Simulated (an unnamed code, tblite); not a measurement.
**[Mn(bpy)2]2+ (C₂₀H₁₆MnN₄ (+2)): charged states by level of theory**

What does removing or adding an electron cost or gain for [Mn(bpy)2]2+ (C₂₀H₁₆MnN₄ (+2))? Each charged state is run at several levels.

Computed with the unnamed code, Gaussian basis. Level: as each input shows.

The runs, in order: charge +3 quintet, at the geometry of the sextet (PBE0-D4/def2-TZVP, PBE-D4/def2-TZVP, r2SCAN-D4/def2-TZVP, PBE-QIDH/def2-TZVP, BHLYP-D4/def2-TZVP, B2PLYP/def2-TZVP); charge +3 quintet, relaxed (PBE0-D4/def2-TZVP, PBE-D4/def2-TZVP); charge +1 quintet, at the geometry of the sextet (PBE0-D4/def2-TZVP, PBE-D4/def2-TZVP, r2SCAN-D4/def2-TZVP, PBE-QIDH/def2-TZVP, BHLYP-D4/def2-TZVP, B2PLYP/def2-TZVP); charge +3 septet, at the geometry of the sextet (PBE0-D4/def2-TZVP, PBE-D4/def2-TZVP, r2SCAN-D4/def2-TZVP); charge +1 septet, at the geometry of the sextet (PBE0-D4/def2-TZVP, PBE-D4/def2-TZVP, r2SCAN-D4/def2-TZVP); the starting sextet's energies come from earlier runs.

1 further run of the same task is left out (it didn't finish).

## 1. The relaxed structure

The geometry is that of the sextet, from an earlier relaxation (r2SCAN-D4/def2-SVP).

41 atoms, charge 2, spin multiplicity 6.

Atoms are counted from 1 here; the program's logs count them from 0.

Bond lengths: Mn1–N2 2.104 Å, Mn1–N13 2.104 Å, Mn1–N22 2.105 Å, Mn1–N33 2.104 Å, N2–C3 1.346 Å, N2–C7 1.361 Å, C3–C4 1.392 Å, C3–H14 1.095 Å, C4–C5 1.397 Å, C4–H15 1.092 Å, C5–C6 1.396 Å, C5–H16 1.093 Å, C6–C7 1.399 Å, C6–H17 1.091 Å, C7–C8 1.483 Å, C8–C9 1.399 Å, C8–N13 1.361 Å, C9–C10 1.396 Å and more. Angles: N2–Mn1–N13 79.2°, N2–Mn1–N22 126.3°, N2–Mn1–N33 126.5°, N13–Mn1–N22 126.6°, N13–Mn1–N33 126.3°, N22–Mn1–N33 79.2°, Mn1–N2–C3 125.9°, Mn1–N2–C7 114.3°, C3–N2–C7 119.8°, N2–C3–C4 122.5°, N2–C3–H14 116.8°, C4–C3–H14 120.8°, C3–C4–C5 118.3°, C3–C4–H15 120.1°, C5–C4–H15 121.6°, C4–C5–C6 119.4°, C4–C5–H16 120.6°, C6–C5–H16 120.0° and more.

Formally the metal is d5. No spin-orbit coupling is included. The ion is computed in the gas phase, without counter-ions or solvent.

## 2. Charge +3 quintet at the fixed geometry, PBE0-D4/def2-TZVP

Contents of in.yaml:

```yaml
crystal:
  periodic: [false, false, false]
  atoms:
    - {symbol: Mn, position_ang: [0.000719, 0.001760, -0.001011]}
    - {symbol: N, position_ang: [0.553590, 0.003960, 2.029550]}
    - {symbol: C, position_ang: [-0.291167, 0.006671, 3.077461]}
    - {symbol: C, position_ang: [0.154407, 0.010431, 4.396499]}
    - {symbol: C, position_ang: [1.531284, 0.011869, 4.630416]}
    - {symbol: C, position_ang: [2.410160, 0.008855, 3.545507]}
    - {symbol: C, position_ang: [1.897305, 0.004757, 2.243525]}
    - {symbol: C, position_ang: [2.752020, 0.000859, 1.031101]}
    - {symbol: C, position_ang: [4.150625, -0.002255, 1.076652]}
    - {symbol: C, position_ang: [4.877151, -0.006406, -0.115654]}
    - {symbol: C, position_ang: [4.194178, -0.007577, -1.333871]}
    - {symbol: C, position_ang: [2.802111, -0.004203, -1.310337]}
    - {symbol: N, position_ang: [2.098960, -0.000159, -0.162589]}
    - {symbol: H, position_ang: [-1.362091, 0.005670, 2.847530]}
    - {symbol: H, position_ang: [-0.565863, 0.012456, 5.217756]}
    - {symbol: H, position_ang: [1.922206, 0.015253, 5.651517]}
    - {symbol: H, position_ang: [3.486449, 0.009959, 3.722271]}
    - {symbol: H, position_ang: [4.678738, -0.001789, 2.030980]}
    - {symbol: H, position_ang: [5.970239, -0.008909, -0.090560]}
    - {symbol: H, position_ang: [4.725661, -0.010972, -2.288213]}
    - {symbol: H, position_ang: [2.225730, -0.004768, -2.241752]}
    - {symbol: N, position_ang: [-1.329269, 1.340615, -0.932450]}
    - {symbol: C, position_ang: [-1.262230, 2.683962, -0.880519]}
    - {symbol: C, position_ang: [-2.184038, 3.503722, -1.526046]}
    - {symbol: C, position_ang: [-3.213112, 2.899776, -2.251819]}
    - {symbol: C, position_ang: [-3.285353, 1.506536, -2.307665]}
    - {symbol: C, position_ang: [-2.326785, 0.739552, -1.636069]}
    - {symbol: C, position_ang: [-2.322711, -0.743806, -1.638286]}
    - {symbol: C, position_ang: [-3.277122, -1.514078, -2.312043]}
    - {symbol: C, position_ang: [-3.196755, -2.907057, -2.260876]}
    - {symbol: C, position_ang: [-2.163978, -3.507459, -1.537413]}
    - {symbol: C, position_ang: [-1.246769, -2.684524, -0.889389]}
    - {symbol: N, position_ang: [-1.321729, -1.341441, -0.936728]}
    - {symbol: H, position_ang: [-0.439195, 3.114530, -0.300046]}
    - {symbol: H, position_ang: [-2.092566, 4.590112, -1.458010]}
    - {symbol: H, position_ang: [-3.957487, 3.507792, -2.773093]}
    - {symbol: H, position_ang: [-4.086744, 1.029457, -2.873190]}
    - {symbol: H, position_ang: [-4.081582, -1.039788, -2.875545]}
    - {symbol: H, position_ang: [-3.937741, -3.517639, -2.783968]}
    - {symbol: H, position_ang: [-2.066202, -4.593521, -1.473010]}
    - {symbol: H, position_ang: [-0.421054, -3.112201, -0.310572]}
basis:
  gaussian: {orbitals: def2-TZVP, fitting: {mean_field: def2-universal-jkfit}}
total_charge: 3
magnetization: {spin_polarized: true, initial_magnetization: 4}
hamiltonian: {xc: pbe0, dispersion: d4}
scf: {omitted_lower_state_checks: [starts]}
output: {orbitals: {seedname: orbitals}}
```

Launch:

```sh
$ dft run in.yaml --threads 2 --pin off --events-out ev --progress --plain --max-ram 22528MiB --backend cuda --devices 0, --max-vram 18GiB
```

What it wrote (excerpt; [...] marks lines left out):

```text
Functional definition: PBE0
  name "PBE0"
  cite "Adamo & Barone, J. Chem. Phys. 110, 6158 (1999) doi:10.1063/1.478522"
  cite "Perdew, Burke & Ernzerhof, Phys. Rev. Lett. 77, 3865 (1996) doi:10.1103/PhysRevLett.77.3865"
  parent pbe
[...]
2360 factors; integrals over basis functions are off by at most 3.9e-1 eV
[...]
mean field -58228.29842418 eV, -2139.8504985303 hartree, gradient 1.5e-5 eV, S^2 7.021287; 0 other end points of the search recorded, 0 dependent functions left out
reference -58228.29849043 eV, -2139.8505009651 hartree; 95, 91 occupied and 790, 794 virtual orbitals, 2360 factors
Total energy: -58229.69828573 eV, -2139.9019424933 hartree
Checks for a lower state left out: starts
```

It took 22 s on 1 × H100 (card shared with other runs) with 2 threads of AMD EPYC 7R13, shared host; peak host memory 1.6 GiB.

HOMO -16.26 eV, LUMO -15.70 eV (over both spins); ⟨S²⟩ 7.021 (pure: 6.00). Doubts: spin contamination.

## 3. Charge +3 quintet at the fixed geometry, PBE-D4/def2-TZVP

start.molden holds the orbitals of an earlier run on this state, given as this run's starting guess.

in.yaml, as its differences from that of step 2:

```diff
@@ -45,6 +45,6 @@
 basis:
-  gaussian: {orbitals: def2-TZVP, fitting: {mean_field: def2-universal-jkfit}}
+  gaussian: {orbitals: def2-TZVP, fitting: {mean_field: def2-universal-jkfit}, initial_orbitals: start.molden}
 total_charge: 3
 magnetization: {spin_polarized: true, initial_magnetization: 4}
-hamiltonian: {xc: pbe0, dispersion: d4}
+hamiltonian: {xc: pbe, dispersion: d4}
 scf: {omitted_lower_state_checks: [starts]}
```

Launched as before.

What it wrote (excerpt; [...] marks lines left out):

```text
Functional definition: PBE
  name "PBE"
  cite "Perdew, Burke & Ernzerhof, Phys. Rev. Lett. 77, 3865 (1996) doi:10.1103/PhysRevLett.77.3865"
  parent pbe
[...]
2360 factors; integrals over basis functions are off by at most 3.9e-1 eV
[...]
mean field -58226.29167807 eV, -2139.7767519711 hartree, gradient 1.8e-6 eV, S^2 6.474189; 0 other end points of the search recorded, 0 dependent functions left out
reference -58226.29176618 eV, -2139.7767552091 hartree; 95, 91 occupied and 790, 794 virtual orbitals, 2360 factors
Total energy: -58227.90897846 eV, -2139.8361866640 hartree
Checks for a lower state left out: starts
```

Run time: 21 s. Hardware: 1 × H100 (card shared with other runs) with 2 threads of AMD EPYC 7R13, shared host; peak host memory 1.5 GiB.

Report: HOMO -15.93 eV, LUMO -15.92 eV (over both spins); ⟨S²⟩ 6.474 (pure: 6.00). Doubts: spin contamination.

## 4. Charge +3 quintet at the fixed geometry, r2SCAN-D4/def2-TZVP

in.yaml, as its differences from that of step 3:

```diff
@@ -48,3 +48,3 @@
 magnetization: {spin_polarized: true, initial_magnetization: 4}
-hamiltonian: {xc: pbe, dispersion: d4}
+hamiltonian: {xc: r2scan, dispersion: d4}
 scf: {omitted_lower_state_checks: [starts]}
```

Launched as before.

What it wrote (excerpt; [...] marks lines left out):

```text
Functional definition: r2SCAN
  name "r2SCAN"
  cite "Furness, Kaplan, Ning, Perdew & Sun, J. Phys. Chem. Lett. 11, 8208 (2020) doi:10.1021/acs.jpclett.0c02405"
  cite "Furness, Kaplan, Ning, Perdew & Sun, J. Phys. Chem. Lett. 11, 9248 (2020) doi:10.1021/acs.jpclett.0c03077"
  parent r2scan
[...]
2360 factors; integrals over basis functions are off by at most 3.9e-1 eV
[...]
mean field -58250.80727739 eV, -2140.6776836289 hartree, gradient 1.9e-6 eV, S^2 6.805849; 0 other end points of the search recorded, 0 dependent functions left out
reference -58250.80730701 eV, -2140.6776847171 hartree; 95, 91 occupied and 790, 794 virtual orbitals, 2360 factors
Total energy: -58251.28186003 eV, -2140.6951242190 hartree
Checks for a lower state left out: starts
```

It took 50 s on 1 × H100 (card shared with other runs) with 2 threads of AMD EPYC 7R13, shared host; peak host memory 1.8 GiB.

HOMO -15.95 eV, LUMO -15.93 eV (over both spins); ⟨S²⟩ 6.806 (pure: 6.00). Doubts: spin contamination.

## 5. Charge +3 quintet at the fixed geometry, PBE-QIDH/def2-TZVP

in.yaml, as its differences from that of step 4:

```diff
@@ -48,4 +48,3 @@
 magnetization: {spin_polarized: true, initial_magnetization: 4}
-hamiltonian: {xc: r2scan, dispersion: d4}
+hamiltonian: {xc: {name: PBE-QIDH}}
 scf: {omitted_lower_state_checks: [starts]}
-output: {orbitals: {seedname: orbitals}}
```

Same command.

What it wrote (excerpt; [...] marks lines left out):

```text
Functional definition: PBE-QIDH
  name "PBE-QIDH"
  cite "Brémond, Sancho-García, Pérez-Jiménez & Adamo, J. Chem. Phys. 141, 031101 (2014) doi:10.1063/1.4890314"
  cite "Perdew, Burke & Ernzerhof, Phys. Rev. Lett. 77, 3865 (1996) doi:10.1103/PhysRevLett.77.3865"
[...]
2360 factors; integrals over basis functions are off by at most 3.9e-1 eV
[...]
mean field -58176.18287948 eV, -2137.9352875880 hartree, gradient 1.7e-6 eV, S^2 7.171862; 0 other end points of the search recorded, 0 dependent functions left out
29 core orbitals not correlated: weight in the atoms' cores, before any rotation towards them, 1.000 or more for the frozen orbitals, at most 0.000 for the correlated occupied ones
reference -58176.18290618 eV, -2137.9352885690 hartree; 66, 62 occupied and 790, 794 virtual orbitals, 2360 factors
second order -127.63696099 eV of doubles, -0.00000000 eV of singles
Total energy: -58218.72855984 eV, -2139.4988125026 hartree
Checks for a lower state left out: starts
```

Wall time 30 s (1 × H100 (card shared with other runs) with 2 threads of AMD EPYC 7R13, shared host); peak host memory 5.5 GiB.

⟨S²⟩ 7.172 (pure: 6.00). Doubts: spin contamination.

## 6. Charge +3 quintet at the fixed geometry, BHLYP-D4/def2-TZVP

in.yaml, as its differences from that of step 5:

```diff
@@ -48,3 +48,4 @@
 magnetization: {spin_polarized: true, initial_magnetization: 4}
-hamiltonian: {xc: {name: PBE-QIDH}}
+hamiltonian: {xc: {name: BHLYP}, dispersion: d4}
 scf: {omitted_lower_state_checks: [starts]}
+output: {orbitals: {seedname: orbitals}}
```

The command is unchanged.

What it wrote (excerpt; [...] marks lines left out):

```text
Functional definition: BHLYP
  name "BHLYP"
  cite "Becke, J. Chem. Phys. 98, 1372 (1993) doi:10.1063/1.464304"
  cite "Becke, Phys. Rev. A 38, 3098 (1988) doi:10.1103/PhysRevA.38.3098"
  cite "Lee, Yang & Parr, Phys. Rev. B 37, 785 (1988) doi:10.1103/PhysRevB.37.785"
[...]
2360 factors; integrals over basis functions are off by at most 3.9e-1 eV
[...]
mean field -58248.88492862 eV, -2140.6070386144 hartree, gradient 7.2e-6 eV, S^2 7.043718; 0 other end points of the search recorded, 0 dependent functions left out
reference -58248.88530679 eV, -2140.6070525119 hartree; 95, 91 occupied and 790, 794 virtual orbitals, 2360 factors
Total energy: -58250.82122078 eV, -2140.6781960389 hartree
Checks for a lower state left out: starts
```

Wall time 19 s (1 × H100 (card shared with other runs) with 2 threads of AMD EPYC 7R13, shared host); peak host memory 1.5 GiB.

Report: HOMO -16.40 eV, LUMO -15.27 eV (over both spins); ⟨S²⟩ 7.044 (pure: 6.00). Doubts: spin contamination.

## 7. Charge +3 quintet at the fixed geometry, B2PLYP/def2-TZVP

in.yaml, as its differences from that of step 6:

```diff
@@ -48,4 +48,3 @@
 magnetization: {spin_polarized: true, initial_magnetization: 4}
-hamiltonian: {xc: {name: BHLYP}, dispersion: d4}
+hamiltonian: {xc: {name: B2PLYP}}
 scf: {omitted_lower_state_checks: [starts]}
-output: {orbitals: {seedname: orbitals}}
```

The command is unchanged.

What it wrote (excerpt; [...] marks lines left out):

```text
Functional definition: B2PLYP
  name "B2PLYP"
  cite "Grimme, J. Chem. Phys. 124, 034108 (2006) doi:10.1063/1.2148954"
  cite "Becke, Phys. Rev. A 38, 3098 (1988) doi:10.1103/PhysRevA.38.3098"
  cite "Lee, Yang & Parr, Phys. Rev. B 37, 785 (1988) doi:10.1103/PhysRevB.37.785"
[...]
2360 factors; integrals over basis functions are off by at most 3.9e-1 eV
[...]
mean field -58199.91454029 eV, -2138.8074100366 hartree, gradient 2.9e-6 eV, S^2 7.056997; 0 other end points of the search recorded, 0 dependent functions left out
29 core orbitals not correlated: weight in the atoms' cores, before any rotation towards them, 1.000 or more for the frozen orbitals, at most 0.000 for the correlated occupied ones
reference -58199.91489456 eV, -2138.8074230559 hartree; 66, 62 occupied and 790, 794 virtual orbitals, 2360 factors
second order -139.21486131 eV of doubles, -0.00000000 eV of singles
Total energy: -58237.50290711 eV, -2140.1887570391 hartree
Checks for a lower state left out: starts
```

Wall time 33 s (1 × H100 (card shared with other runs) with 2 threads of AMD EPYC 7R13, shared host); peak host memory 5.5 GiB.

⟨S²⟩ 7.057 (pure: 6.00). Doubts: spin contamination.

## 8. Vertical ionisation energy

Charged state less starting state, sextet to quintet; the starting state's energies are those of its earlier runs.

| level | vertical ionisation energy (eV) | time |
| --- | --- | --- |
| PBE-D4/def2-TZVP† | +14.07 | 31 s |
| r2SCAN-D4/def2-TZVP† | +14.26 | 62 s |
| PBE0-D4/def2-TZVP† | +14.58 | 36 s |
| BHLYP-D4/def2-TZVP† | +14.70 | 31 s |
| B2PLYP/def2-TZVP† | +14.63 | 48 s |
| PBE-QIDH/def2-TZVP† | +15.15 | 53 s |

Times add the two runs; a level without a time comes out of a correlated run. † marks a level with a doubtful state (flagged, unstable, out of aufbau order, or strongly spin-contaminated); such levels are left out of the summary.

(Continued in part 2 of 4.)
